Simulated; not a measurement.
# GaCu3Ge3: what a guessed cell relaxes into, part 2 of 3

Aim: relax a trial structure of GaCu3Ge3 and see where it ends.

DFT PBE, scalar-relativistic, plane waves, PAW.

### 3 Coarse relaxation

Input file input.yaml:

```yaml
crystal:
  lattice:
    - [4.5286598, 0.0, 0.0]
    - [0.0, 4.5286598, 0.0]
    - [0.0, 0.0, 4.5286598]
  atoms:
    - { symbol: Ga, position: [0.5, 0.5, 0.5] }
    - { symbol: Cu, position: [0.5, 0.0, 0.5] }
    - { symbol: Cu, position: [0.5, 0.5, 0.0] }
    - { symbol: Cu, position: [0.0, 0.5, 0.5] }
    - { symbol: Ge, position: [0.0, 0.5, 0.0] }
    - { symbol: Ge, position: [0.0, 0.0, 0.5] }
    - { symbol: Ge, position: [0.5, 0.0, 0.0] }
basis:
  ecutwfc: 420
kpoints:
  mp_grid: { grid: [4, 4, 4] }
hamiltonian:
  xc: pbe
scf:
  occupations: { method: gaussian, width: 0.1 }
  lower_state_search: "off"
output:
  forces: true
  stress: true
  eigenvalues: true
relax:
  adjacent_minimum: "off"
  f_tol: 0.04
  max_steps: 70
  cell: { stress_tol: 0.4 }
```

Started as:

```console
$ dft run input.yaml --threads 1 --pin off --max-ram 2048MiB --backend cpu --events-out ev --progress --plain --runs-dir out
```

Output:

```text
Warning: RAYON_NUM_THREADS=1 ignored (pool sized by the plan → 1); use --threads N
Engine: dft, aarch64-unknown-linux-gnu
Pseudopotentials: kind: paw
Pseudopotential: Ga, paw, valence charge 13, recommended cutoff 420 eV (normal), Ga.paw
Pseudopotential: Cu, paw, valence charge 19, recommended cutoff 420 eV (normal), Cu.paw
Pseudopotential: Ge, paw, valence charge 14, recommended cutoff 420 eV (normal), Ge.paw
Functional definition: PBE
  parameter kappa = 0.804
  parameter beta = 0.06672455060314922
  exchange = pbe_x(kappa = kappa, mu = beta*pi^2/3)
  correlation = pbe_c(beta = beta)
Crystal: 7 atoms, lattice volume = 92.877 Å³
Basis set: ecut = 420 eV, 1839 PW (Γ), exchange–correlation on 64×64×64 points (8 copies of the dense FFT grid, shifted against one another)
Bands: 68, of which v1, the nominal top of the filled ones, is band 56 counted from 1 (55 counted from 0)
Symmetry: 48 space group operations
Space group: Pm-3m (ITA 221), of the structure as read, at distance tolerance 4.5e-5 Å
k-points: 10 of 64
Non-local potential: Ga, projectors of the file, l = 0: 2, l = 1: 2, l = 2: 3, l = 3: 1
Non-local potential: Cu, projectors of the file, l = 0: 3, l = 1: 2, l = 2: 3, l = 3: 1
Non-local potential: Ge, projectors of the file, l = 0: 2, l = 1: 2, l = 2: 3, l = 3: 1
PAW form: soft (Blöchl's): semilocal exchange-correlation on the pseudo side does not see the compensation charge
PAW one-centre angular grid: Ga, 590 points (default); XC on 64 Gauss nodes
PAW one-centre angular grid: Cu, 590 points (default); XC on 64 Gauss nodes
PAW one-centre angular grid: Ge, 590 points (default); XC on 64 Gauss nodes
Initial density: superposition of atomic densities (neutral atoms: chi_scale 0, normalization atom), corrected by the library's trained network
Initial wavefunctions: pseudopotential atomic-orbital guess
Functional: x = pbe(κ = 0.804, μ = 0.2195149727645171), c = pbe(β = 0.06672455060314922)
SCF iter   1: F=—  HF=-36537.845996 eV  |F-HF|=—  |Δ(HF+E_count)|=         —  Δρ=5.14e-3  dr2=3.38e-2  ethr=1.77e-3  ⟨swp⟩=5.6  Hψ=2275  notcnv=0  defer=8
preconditioner: auto → Resta (q_TF=auto, 2.815 Å⁻¹)  ε∞=5.0  [insulator: Δε(μ)=0.132 eV  Ē_g=18.059 eV  σ=0.100 eV  W_gap=0.57  n_scr=32 (ndim 8)  ℏωp=36.1 eV  f_vac=0.000  D(μ)=3.64/eV (n_scr^D=26)  ε∞_Penn≈5.0]
SCF iter   2: F=—  HF=-36537.839424 eV  |F-HF|=—  |Δ(HF+E_count)|=   6.57e-3  Δρ=2.56e-3  dr2=1.09e-2  ethr=3.01e-5  ⟨swp⟩=2.0  Hψ=925  notcnv=0  defer=16
SCF iter   3: F=—  HF=-36537.836592 eV  |F-HF|=—  |Δ(HF+E_count)|=   2.83e-3  Δρ=1.75e-3  dr2=2.27e-3  ethr=9.74e-6  ⟨swp⟩=2.0  Hψ=918  notcnv=0  defer=16
SCF iter   4: F=—  HF=-36537.835558 eV  |F-HF|=—  |Δ(HF+E_count)|=   1.03e-3  Δρ=2.51e-4  dr2=3.71e-5  ethr=2.03e-6  ⟨swp⟩=2.0  Hψ=919  notcnv=0  defer=16
SCF iter   5: F=—  HF=-36537.835682 eV  |F-HF|=—  |Δ(HF+E_count)|=   1.24e-4  Δρ=7.22e-5  dr2=7.87e-6  ethr=3.31e-8  ⟨swp⟩=2.0  Hψ=972  notcnv=0  defer=16
SCF iter   6: F=—  HF=-36537.835680 eV  |F-HF|=—  |Δ(HF+E_count)|=   1.47e-6  Δρ=6.93e-5  dr2=2.24e-6  ethr=7.03e-9  ⟨swp⟩=2.9  Hψ=1158  notcnv=0  defer=16
SCF iter   7: F=—  HF=-36537.835680 eV  |F-HF|=—  |Δ(HF+E_count)|=   5.55e-7  Δρ=1.19e-5  dr2=2.18e-7  ethr=2.00e-9  ⟨swp⟩=2.0  Hψ=915  notcnv=0  defer=16
SCF iter   8: F=-36537.835680 eV  HF=-36537.835680 eV  |F-HF|=3.91e-8  |Δ(HF+E_count)|=   3.75e-8  Δρ=6.24e-6  dr2=3.07e-8  ethr=8.93e-11  ⟨swp⟩=8.6  Hψ=2961  notcnv=0
SCF 1 converged in 8 iterations: F = -36537.835680 eV  dr2 = 3.07e-8
relax step   1: F+E_penalty+E_count = -36537.83567990 eV  Δ(F+E_penalty+E_count) = +0.000e0 eV  max|allowed force component| = 6.529e-29 eV/Å  Δτ_max = 0.0000 Å  P = +45.244 GPa  Ω = 92.877 Å³  (8 SCF iters, dr2 threshold 1.00e-7 eV, accepted)
Crystal: 7 atoms, lattice volume = 107.133 Å³
Basis set: ecut = 420 eV, 2103 PW (Γ), exchange–correlation on 64×64×64 points (8 copies of the dense FFT grid, shifted against one another)
Initial density: handed on by an earlier stage of this run
Initial wavefunctions: those handed on with the density
iter 1 solved again at ethr=1.19e-3 eV; its pass at ethr=3.10e-3 eV (dr2=1.33e0 eV) is discarded
SCF iter   1: F=—  HF=-36540.686248 eV  |F-HF|=—  |Δ(HF+E_count)|=         —  Δρ=4.07e-2  dr2=1.33e0  ethr=1.19e-3  ⟨swp⟩=1.4  Hψ=3386  notcnv=0
preconditioner: auto → Kerker (q_TF=auto, 2.749 Å⁻¹)  [metal: Δε(μ)=0.014 eV  Ē_g=17.341 eV  σ=0.100 eV  W_gap=0.08  n_scr=32 (ndim 8)  ℏωp=33.7 eV  f_vac=0.002  D(μ)=7.33/eV (n_scr^D=80)]
SCF iter   2: F=—  HF=-36540.578605 eV  |F-HF|=—  |Δ(HF+E_count)|=   1.08e-1  Δρ=2.78e-2  dr2=3.54e-1  ethr=1.19e-3  ⟨swp⟩=3.0  Hψ=1181  notcnv=0
SCF iter   3: F=—  HF=-36540.446468 eV  |F-HF|=—  |Δ(HF+E_count)|=   1.32e-1  Δρ=6.95e-3  dr2=5.60e-2  ethr=3.16e-4  ⟨swp⟩=2.0  Hψ=1230  notcnv=0  defer=51
SCF iter   4: F=—  HF=-36540.434643 eV  |F-HF|=—  |Δ(HF+E_count)|=   1.18e-2  Δρ=2.39e-3  dr2=2.45e-3  ethr=5.00e-5  ⟨swp⟩=2.0  Hψ=884  notcnv=0  defer=51
SCF iter   5: F=—  HF=-36540.438351 eV  |F-HF|=—  |Δ(HF+E_count)|=   3.71e-3  Δρ=1.29e-3  dr2=1.72e-3  ethr=2.19e-6  ⟨swp⟩=2.0  Hψ=1194  notcnv=0  defer=51
SCF iter   6: F=—  HF=-36540.437901 eV  |F-HF|=—  |Δ(HF+E_count)|=   4.49e-4  Δρ=7.30e-4  dr2=5.53e-4  ethr=1.54e-6  ⟨swp⟩=2.0  Hψ=786  notcnv=0  defer=51
SCF iter   7: F=—  HF=-36540.437883 eV  |F-HF|=—  |Δ(HF+E_count)|=   1.78e-5  Δρ=1.84e-4  dr2=4.45e-5  ethr=4.94e-7  ⟨swp⟩=2.0  Hψ=820  notcnv=0  defer=51
SCF iter   8: F=—  HF=-36540.437878 eV  |F-HF|=—  |Δ(HF+E_count)|=   4.92e-6  Δρ=6.49e-5  dr2=7.93e-6  ethr=3.98e-8  ⟨swp⟩=2.1  Hψ=877  notcnv=0  defer=51
SCF iter   9: F=-36540.437877 eV  HF=-36540.437878 eV  |F-HF|=6.83e-7  |Δ(HF+E_count)|=   7.36e-7  Δρ=1.95e-5  dr2=5.49e-7  ethr=6.25e-10  ⟨swp⟩=8.0  Hψ=3574  notcnv=0
SCF 2 converged in 9 iterations: F = -36540.437877 eV  dr2 = 5.49e-7
relax step   2: F+E_penalty+E_count = -36540.43787698 eV  Δ(F+E_penalty+E_count) = -2.602e0 eV  max|allowed force component| = 2.795e-29 eV/Å  Δτ_max = 0.0000 Å  P = +16.745 GPa  Ω = 107.133 Å³  energy of the carried Pulay correction = -7.293e-3 eV  (9 SCF iters, dr2 threshold 7.00e-7 eV, accepted)
Crystal: 7 atoms, lattice volume = 117.721 Å³
Basis set: ecut = 420 eV, 2325 PW (Γ), exchange–correlation on 64×64×64 points (8 copies of the dense FFT grid, shifted against one another)
iter 1 solved again at ethr=5.44e-4 eV; its pass at ethr=3.10e-3 eV (dr2=6.10e-1 eV) is discarded
SCF iter   1: F=—  HF=-36541.228893 eV  |F-HF|=—  |Δ(HF+E_count)|=         —  Δρ=2.65e-2  dr2=6.13e-1  ethr=5.44e-4  ⟨swp⟩=1.5  Hψ=3510  notcnv=0
preconditioner: auto → Resta (q_TF=auto, 2.706 Å⁻¹)  ε∞=4.7  [insulator: Δε(μ)=0.098 eV  Ē_g=16.776 eV  σ=0.100 eV  W_gap=0.51  n_scr=32 (ndim 8)  ℏωp=32.1 eV  f_vac=0.008  D(μ)=6.59/eV (n_scr^D=80)  ε∞_Penn≈4.7]
SCF iter   2: F=—  HF=-36541.134396 eV  |F-HF|=—  |Δ(HF+E_count)|=   9.45e-2  Δρ=3.76e-3  dr2=1.81e-2  ethr=5.44e-4  ⟨swp⟩=2.0  Hψ=974  notcnv=0
preconditioner: auto → Kerker (q_TF=auto, 2.706 Å⁻¹)  [metal: Δε(μ)=0.074 eV  Ē_g=16.696 eV  σ=0.100 eV  W_gap=0.40  n_scr=32 (ndim 8)  ℏωp=32.1 eV  f_vac=0.008  D(μ)=6.98/eV (n_scr^D=80)]
SCF iter   3: F=—  HF=-36541.122767 eV  |F-HF|=—  |Δ(HF+E_count)|=   1.16e-2  Δρ=3.47e-3  dr2=1.60e-2  ethr=1.61e-5  ⟨swp⟩=2.0  Hψ=1238  notcnv=0
SCF iter   4: F=—  HF=-36541.119716 eV  |F-HF|=—  |Δ(HF+E_count)|=   3.05e-3  Δρ=8.21e-4  dr2=5.21e-4  ethr=1.42e-5  ⟨swp⟩=2.0  Hψ=809  notcnv=0
SCF iter   5: F=—  HF=-36541.120214 eV  |F-HF|=—  |Δ(HF+E_count)|=   4.98e-4  Δρ=2.14e-4  dr2=7.89e-5  ethr=4.65e-7  ⟨swp⟩=2.0  Hψ=1192  notcnv=0
SCF iter   6: F=—  HF=-36541.120200 eV  |F-HF|=—  |Δ(HF+E_count)|=   1.39e-5  Δρ=9.94e-5  dr2=2.56e-5  ethr=7.04e-8  ⟨swp⟩=2.0  Hψ=895  notcnv=0
SCF iter   7: F=—  HF=-36541.120196 eV  |F-HF|=—  |Δ(HF+E_count)|=   4.65e-6  Δρ=5.57e-5  dr2=4.57e-6  ethr=2.28e-8  ⟨swp⟩=2.0  Hψ=1150  notcnv=0
SCF iter   8: F=—  HF=-36541.120195 eV  |F-HF|=—  |Δ(HF+E_count)|=   3.15e-7  Δρ=2.77e-5  dr2=9.53e-7  ethr=4.08e-9  ⟨swp⟩=2.0  Hψ=1025  notcnv=0
SCF iter   9: F=-36541.120195 eV  HF=-36541.120195 eV  |F-HF|=2.14e-7  |Δ(HF+E_count)|=   1.99e-8  Δρ=1.25e-5  dr2=1.60e-7  ethr=6.25e-10  ⟨swp⟩=8.8  Hψ=2988  notcnv=0
SCF 3 converged in 9 iterations: F = -36541.120195 eV  dr2 = 1.60e-7
relax step   3: F+E_penalty+E_count = -36541.12019511 eV  Δ(F+E_penalty+E_count) = -6.823e-1 eV  max|allowed force component| = 2.675e-29 eV/Å  Δτ_max = 0.0000 Å  P = +4.884 GPa  Ω = 117.721 Å³  energy of the carried Pulay correction = -1.208e-2 eV  (9 SCF iters, dr2 threshold 7.00e-7 eV, accepted)
[... 13 lines left out ...]
relax step   4: F+E_penalty+E_count = -36541.19212009 eV  Δ(F+E_penalty+E_count) = -7.192e-2 eV  max|allowed force component| = 6.886e-29 eV/Å  Δτ_max = 0.0000 Å  P = -1.607 GPa  Ω = 125.537 Å³  energy of the carried Pulay correction = -1.531e-2 eV  (8 SCF iters, dr2 threshold 7.00e-7 eV, accepted)
[... 11 lines left out ...]
relax step   5: F+E_penalty+E_count = -36541.20335775 eV  Δ(F+E_penalty+E_count) = -1.124e-2 eV  max|allowed force component| = 2.331e-29 eV/Å  Δτ_max = 0.0000 Å  P = -0.027 GPa  Ω = 123.506 Å³  energy of the carried Pulay correction = -1.450e-2 eV  (6 SCF iters, dr2 threshold 7.00e-7 eV, accepted)
[... 16 lines left out ...]
relax step   6: F+E_penalty+E_count = -36541.28657759 eV  Δ(F+E_penalty+E_count) = -8.322e-2 eV  max|allowed force component| = 4.913e-29 eV/Å  Δτ_max = 0.0000 Å  P = +1.511 GPa  Ω = 123.506 Å³  stress off target by 1.51e0 GPa  SCF on the basis re-selected at this cell (its energy is not comparable with the rows above)  (10 SCF iters)
[... 11 lines left out ...]
relax step   7: F+E_penalty+E_count = -36541.29696158 eV  Δ(F+E_penalty+E_count) = -1.038e-2 eV  max|allowed force component| = 1.743e-29 eV/Å  Δτ_max = 0.0000 Å  P = +0.359 GPa  Ω = 125.426 Å³  energy of the carried Pulay correction = -7.178e-4 eV  (6 SCF iters, dr2 threshold 7.00e-7 eV, accepted)
iter 1 solved again at ethr=2.62e-8 eV; its pass at ethr=3.10e-3 eV (dr2=2.93e-5 eV) is discarded
SCF iter   1: F=—  HF=-36541.297006 eV  |F-HF|=—  |Δ(HF+E_count)|=         —  Δρ=2.33e-4  dr2=1.57e-6  ethr=2.62e-8  ⟨swp⟩=3.3  Hψ=4180  notcnv=0
preconditioner: auto → Resta (q_TF=auto, 2.677 Å⁻¹)  ε∞=4.6  [insulator: Δε(μ)=0.149 eV  Ē_g=16.358 eV  σ=0.100 eV  W_gap=0.63  n_scr=32 (ndim 8)  ℏωp=31.1 eV  f_vac=0.009  D(μ)=5.79/eV (n_scr^D=56)  ε∞_Penn≈4.6]
SCF iter   2: F=—  HF=-36541.297436 eV  |F-HF|=—  |Δ(HF+E_count)|=   4.31e-4  Δρ=1.19e-4  dr2=6.50e-7  ethr=1.40e-9  ⟨swp⟩=2.0  Hψ=969  notcnv=0
SCF iter   3: F=—  HF=-36541.297562 eV  |F-HF|=—  |Δ(HF+E_count)|=   1.25e-4  Δρ=1.42e-5  dr2=4.99e-8  ethr=5.80e-10  ⟨swp⟩=2.0  Hψ=969  notcnv=0
SCF iter   4: F=—  HF=-36541.297563 eV  |F-HF|=—  |Δ(HF+E_count)|=   9.81e-7  Δρ=4.92e-6  dr2=8.90e-9  ethr=4.46e-11  ⟨swp⟩=2.0  Hψ=1213  notcnv=0
iter 5 did not close the SCF: its close was put off for the readings that it lacked (scf_convergence_deferred on its scf_iter line)
SCF iter   5: F=-36541.297563 eV  HF=-36541.297563 eV  |F-HF|=1.46e-11  |Δ(HF+E_count)|=   1.81e-7  Δρ=9.90e-7  dr2=1.94e-9  ethr=7.95e-12  ⟨swp⟩=2.0  Hψ=966  notcnv=0
SCF iter   6: F=-36541.297563 eV  HF=-36541.297563 eV  |F-HF|=1.47e-9  |Δ(HF+E_count)|=   1.28e-9  Δρ=7.25e-7  dr2=5.09e-10  ethr=1.74e-12  ⟨swp⟩=2.0  Hψ=2060  notcnv=0
SCF 8 converged in 6 iterations: F = -36541.297563 eV  dr2 = 5.09e-10
relax step   8: F+E_penalty+E_count = -36541.29756292 eV  Δ(F+E_penalty+E_count) = -6.013e-4 eV  max|allowed force component| = 4.309e-29 eV/Å  Δτ_max = 0.0000 Å  P = +0.345 GPa  Ω = 125.426 Å³  stress off target by 3.45e-1 GPa  SCF on the basis re-selected at this cell (its energy is not comparable with the rows above)  (6 SCF iters)
basis re-selected at this cell: Δ(F+E_penalty+E_count) = -6.013e-4 eV, ΔP = -0.014 GPa vs the last step (what re-selecting the basis moved, of the pressure what is left beyond the Pulay correction that the steps carried, after the strain that the cell walked since its last selection, with what the two solves' SCF thresholds leave and, on support functions, any second-order correction that the steps lacked; it is no measure of the basis error at this ecutwfc). This SCF's stress stands 3.45e-1 GPa from its target on what of the cell is left free (relax.cell.stress_tol is 4.00e-1 GPa) and its largest allowed force component is 4.31e-29 eV/Å (relax.f_tol is 4.00e-2 eV/Å): within both
SCF converged after 6 iterations
Free energy (F): -36541.297563 eV
Harris-Foulkes:  -36541.297563 eV  (|F-HF|=1.47e-9)
Internal energy: -36541.268621 eV  (E = F + TS)
E sigma→0 (E₀):  -36541.283092 eV
Entropy (-TS):   -0.028942 eV (-4.135 meV/atom)
Fermi energy:    10.808927 eV
--- Per-component energies (eV) ---
  E_band       = -1823.264317
  E_kinetic    = 1343.467201
  E_local      = -24124.250453  (includes V_loc(G=0)·N_el)
  E_nonlocal   = 2836.903641
  E_hartree    = 10698.868494
  E_xc         = -562.656556
  E_vxc        = -595.496703  (∫ρ·V_xc dr)
  E_paw        = -13023.683674  (= ΣΔE_a)
  E_vpaw       = -2681.629221  (= ΣTr[D̂ρ^β])
  E_aug_tail   = 0.001501  (compensation charges beyond the density's cutoff)
  E_ewald      = -13709.918776
  E_smearing   = -0.028942  (= −TS)
  E_closure    = -0.000000  (closes the sum)
  Σ components = -36541.297563   (vs F -36541.297563, Δ=0.00e0)
--- Forces (eV/Å), atoms counted from 1 ---
  atom   1  Ga     0.00000000     0.00000000    -0.00000000
  atom   2  Cu    -0.00000000    -0.00000000    -0.00000000
  atom   3  Cu    -0.00000000    -0.00000000     0.00000000
  atom   4  Cu    -0.00000000    -0.00000000     0.00000000
  atom   5  Ge    -0.00000000     0.00000000    -0.00000000
  atom   6  Ge     0.00000000     0.00000000     0.00000000
  atom   7  Ge     0.00000000    -0.00000000     0.00000000
  max |Σ_I F_I| component: 5.18e-29 eV/Å
--- Stress (GPa, compression-positive) ---
        0.345178      -0.000000      -0.000000
       -0.000000       0.345178       0.000000
       -0.000000       0.000000       0.345178
  P = ⅓ Tr σ = 0.3452 GPa (3.452 kbar)
--- Band table (eV; the first three rows and the last of 10) ---
  k-point 0: bands = ["-102.4287", "-102.4286", "-102.4286", "-59.8099", "-59.8099", "-59.8099", "-59.8098", "-59.8098", "-59.8098", "-59.7817", "-59.7817", "-59.7817", "-13.9131", "-13.8984", "-13.8984", "-13.8811", "-13.8811", "-13.8811", "-13.8524", "-13.8524", "-13.8524", "-13.8228", "-13.8228", "-13.8051", "-13.7873", "-13.7873", "-13.7873", "-4.1577", "-4.1577", "-4.0790", "-4.0790", "-4.0790", "-0.4305", "2.9022", "2.9022", "4.1621", "6.8275", "6.8275", "6.8275", "7.0874", "7.0874", "7.0874", "7.4505", "7.4505", "7.4624", "7.4624", "7.4624", "7.4851", "7.7383", "7.7383", "7.7383", "8.2754", "8.2754", "9.3239", "10.4328", "10.4328", "10.4328", "11.9283", "11.9283", "11.9283", "12.7453", "12.7453", "15.0174", "15.0174", "15.0174", "15.5331", "16.8753", "16.8753"]
  k-point 1: bands = ["-102.4286", "-102.4286", "-102.4286", "-59.8099", "-59.8099", "-59.8099", "-59.8098", "-59.8098", "-59.8098", "-59.7817", "-59.7817", "-59.7817", "-13.9109", "-13.9000", "-13.8979", "-13.8810", "-13.8769", "-13.8769", "-13.8566", "-13.8566", "-13.8524", "-13.8215", "-13.8202", "-13.8064", "-13.7873", "-13.7872", "-13.7872", "-4.1572", "-4.1484", "-4.0789", "-4.0788", "-4.0788", "-0.0828", "2.2372", "3.0990", "4.0867", "6.5575", "6.8379", "6.8379", "7.0747", "7.0747", "7.1145", "7.1846", "7.2654", "7.4369", "7.4583", "7.4663", "7.4663", "7.7384", "7.9640", "7.9640", "8.1633", "8.8194", "9.3549", "10.0214", "10.0214", "10.3795", "10.6920", "11.9476", "11.9476", "13.8473", "14.0457", "14.2549", "14.2549", "15.1560", "17.1545", "17.1749", "18.3923"]
  k-point 2: bands = ["-102.4286", "-102.4286", "-102.4286", "-59.8099", "-59.8098", "-59.8098", "-59.8098", "-59.8098", "-59.8098", "-59.7818", "-59.7817", "-59.7817", "-13.9073", "-13.9030", "-13.8975", "-13.8809", "-13.8668", "-13.8668", "-13.8666", "-13.8666", "-13.8524", "-13.8202", "-13.8169", "-13.8084", "-13.7874", "-13.7871", "-13.7871", "-4.1567", "-4.1392", "-4.0789", "-4.0785", "-4.0785", "0.8662", "0.9491", "3.3432", "4.1311", "6.6464", "6.7032", "6.8555", "6.8555", "6.9273", "7.0522", "7.0522", "7.1469", "7.4060", "7.4303", "7.4303", "7.4611", "7.7384", "8.0673", "8.5409", "8.5409", "8.9654", "8.9892", "9.1736", "9.1736", "10.0207", "12.1230", "12.6777", "12.7411", "12.7411", "13.0419", "13.0419", "16.2365", "16.3313", "17.8930", "18.1842", "18.7658"]
  k-point 9: bands = ["-102.4286", "-102.4286", "-102.4286", "-59.8102", "-59.8102", "-59.8102", "-59.8094", "-59.8094", "-59.8094", "-59.7825", "-59.7814", "-59.7814", "-13.9018", "-13.9018", "-13.9018", "-13.8691", "-13.8691", "-13.8691", "-13.8655", "-13.8655", "-13.8655", "-13.8098", "-13.8098", "-13.8098", "-13.7938", "-13.7836", "-13.7836", "-4.1281", "-4.1281", "-4.0789", "-4.0789", "-4.0789", "2.5051", "2.5051", "2.5051", "4.1567", "4.8355", "4.8355", "4.8355", "5.9601", "6.7185", "6.7185", "6.7185", "6.9465", "6.9465", "6.9465", "7.4728", "7.4728", "7.6277", "7.6277", "7.6277", "7.9733", "7.9733", "7.9733", "9.0016", "14.6102", "14.6102", "15.0685", "15.0685", "15.0685", "16.1971", "16.1971", "16.1971", "17.3466", "17.3466", "17.3466", "17.3992", "17.3992"]
--- Relaxed structure (6 steps of the walk, 6 accepted, 2 SCFs on fresh bases) ---
  F+E_penalty+E_count = -36541.29756292 eV   max|allowed force component| = 4.309e-29 eV/Å   (the final SCF, on the basis selected at the relaxed cell)
  cell:  # Å, volume = 125.4256 Å³
    - [5.005668465094296, -3.787662223961564e-33, -1.7975346147614202e-33]
    - [-3.787662223961564e-33, 5.005668465094296, -2.8888949165808534e-34]
    - [-3.3382785702712086e-33, -2.8888949165808534e-34, 5.005668465094296]
  atoms:
    - { symbol: Ga, position: [0.5, 0.5, 0.5] }
    - { symbol: Cu, position: [0.5, -3.460904263448168e-38, 0.5] }
    - { symbol: Cu, position: [0.5, 0.5, -2.3731914943467176e-38] }
    - { symbol: Cu, position: [-1.1984617049862655e-36, 0.5, 0.5] }
    - { symbol: Ge, position: [2.9664893697816672e-37, 0.5, -2.373191494831557e-38] }
    - { symbol: Ge, position: [4.350851075481666e-37, -8.998351088691391e-38, 0.5] }
    - { symbol: Ge, position: [0.5, -3.3916861777817538e-37, -5.141914905845501e-38] }
```

It took 38 s on 1 thread of Arm Neoverse V2, shared host; peak memory 0.45 GiB.

The steps of the relaxation:

| step | E - E(step 1) (eV/cell) | largest force component (eV/Å) | pressure (GPa) | volume (Å³) |
| --- | --- | --- | --- | --- |
| 1 | 0.0000 | 0.0000 | 45.24 | 92.88 |
| 2 | -2.6022 | 0.0000 | 16.75 | 107.13 |
| 3 | -3.2845 | 0.0000 | 4.88 | 117.72 |
| 4 | -3.3564 | 0.0000 | -1.61 | 125.54 |
| 5 | -3.3677 | 0.0000 | -0.03 | 123.51 |
| 6 | -3.4509 | 0.0000 | 1.51 | 123.51 |
| 7 | -3.4613 | 0.0000 | 0.36 | 125.43 |
| 8 | -3.4619 | 0.0000 | 0.35 | 125.43 |

Step 1 is the start. Steps 6, 8 each repeat the geometry before them on a plane-wave basis chosen anew, so the energy can jump there without any move.

|  | before | after | change |
| --- | --- | --- | --- |
| a (Å) | 4.529 | 5.006 | +10.5 % |
| b (Å) | 4.529 | 5.006 | +10.5 % |
| c (Å) | 4.529 | 5.006 | +10.5 % |
| volume (Å³/atom) | 13.27 | 17.92 | +35.0 % |
| shortest distance (Å) | 2.264 | 2.503 | +10.5 % |
| space group (0.01 Å) | Pm-3m | Pm-3m | same |

Forces and stress were held to the start's 48 operations: a distortion of lower symmetry was not tested.

(Continued in part 3 of 3.)
